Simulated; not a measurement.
# Ti3Pd5: one candidate structure, part 4 of 4

Where does Ti3Pd5 go from the start given, structure reported for this formula (P4/mmm, No. 123)?

DFT PBE, scalar-relativistic, plane waves, PAW. Earlier steps stand in the parts before.

### Step 5. Changed: mp_grid.shift [0.5, 0.5, 0.5], accuracy low, ecutwfc left out

The COD entry's cell or inner coordinates are ideal or old and differ from later refinements, so a difference from it is no clean test against experiment.

Contents of input.yaml:

```yaml
crystal:
  lattice:
    - [3.3029903496, 0.0, 0.0]
    - [0.0, 3.3029903496, 0.0]
    - [0.0, 0.0, 11.5137566186]
  atoms:
    - { symbol: Ti, position: [0.5, 0.5, 0.1369039839] }
    - { symbol: Ti, position: [0.5, 0.5, 0.8630960161] }
    - { symbol: Ti, position: [0.0, 0.0, 0.5] }
    - { symbol: Pd, position: [0.0, 0.0, 0.2419802255] }
    - { symbol: Pd, position: [0.0, 0.0, 0.7580197745] }
    - { symbol: Pd, position: [0.0, 0.0, 0.0] }
    - { symbol: Pd, position: [0.5, 0.5, 0.3804753866] }
    - { symbol: Pd, position: [0.5, 0.5, 0.6195246134] }
kpoints:
  mp_grid: { grid: [12, 12, 4], shift: [0.5, 0.5, 0.5] }
hamiltonian:
  xc: pbe
scf:
  occupations: { method: gaussian, width: 0.1 }
output:
  forces: true
  eigenvalues: true
  stress: true
accuracy: low
```

Started as:

```console
> dft run input.yaml --threads 1 --pin off --max-ram 2560MiB --backend cpu --events-out ev --progress --plain --runs-dir out
```

Standard output, shortened:

```text
Warning: RAYON_NUM_THREADS=1 ignored (pool sized by the plan → 1); use --threads N
[...]
Pseudopotentials: kind: paw
Pseudopotential: Ti, paw, valence charge 12, recommended cutoff 420 eV (normal), Ti.paw
Pseudopotential: Pd, paw, valence charge 18, recommended cutoff 420 eV (normal), Pd.paw
Functional definition: PBE
[...]
Crystal: 8 atoms, lattice volume = 125.612 Å³
[...]
  atom   5  Pd     0.00000000     0.00000000     0.01370314
  atom   6  Pd    -0.00000000    -0.00000000     0.00000000
  atom   7  Pd     0.00000000     0.00000000     0.00207764
  atom   8  Pd     0.00000000     0.00000000    -0.00207764
[...]
--- Stress (GPa, compression-positive) ---
       -0.052971       0.000000       0.000000
        0.000000      -0.052971       0.000000
        0.000000       0.000000      -0.040053
  P = ⅓ Tr σ = -0.0487 GPa (-0.487 kbar)
--- Band table (eV; the first three rows and the last of 42) ---
[...]
```

Run time: 15 s. Hardware: 1 thread of Intel Xeon Platinum 8375C at 2.90GHz (Ice Lake), shared host; peak memory 0.61 GiB.

| run | ending | energy change | pressure (GPa) | gap (eV) | force (eV/Å) | cycles | time |
| --- | --- | --- | --- | --- | --- | --- | --- |
| step 4 | converged | 0 | 0.0 | 0.00 | 0.01 | - | 2.9 min |
| variant | converged | -0.7 meV/atom | 0.0 | 0.00 | 0.01 | 7 | 15 s |

Changing the k-point mesh and accuracy level moves the energy by -0.7 meV/atom.

### Step 6. Results

What follows sums up all 4 parts. Changes of volume or cell count from the first structure of part 1.

Formation energies count from the elements, computed with the same settings in runs not shown here.

| quantity | value |
| --- | --- |
| cell | a = 3.303 Å, b = 3.303 Å, c = 11.514 Å, α = 90.00°, β = 90.00°, γ = 90.00° |
| space group | P4/mmm (No. 123) |
| volume | 15.70 Å³/atom |
| gap on the mesh | none (metal) |
| formation energy from the elements | -0.613 eV/atom |

What this shows: The space group stayed P4/mmm, and from the first guess the volume went from 15.22 to 15.70 Å³/atom. With -0.61 eV/atom it lies under the elements, which doesn't yet make it stable against other compounds of them.
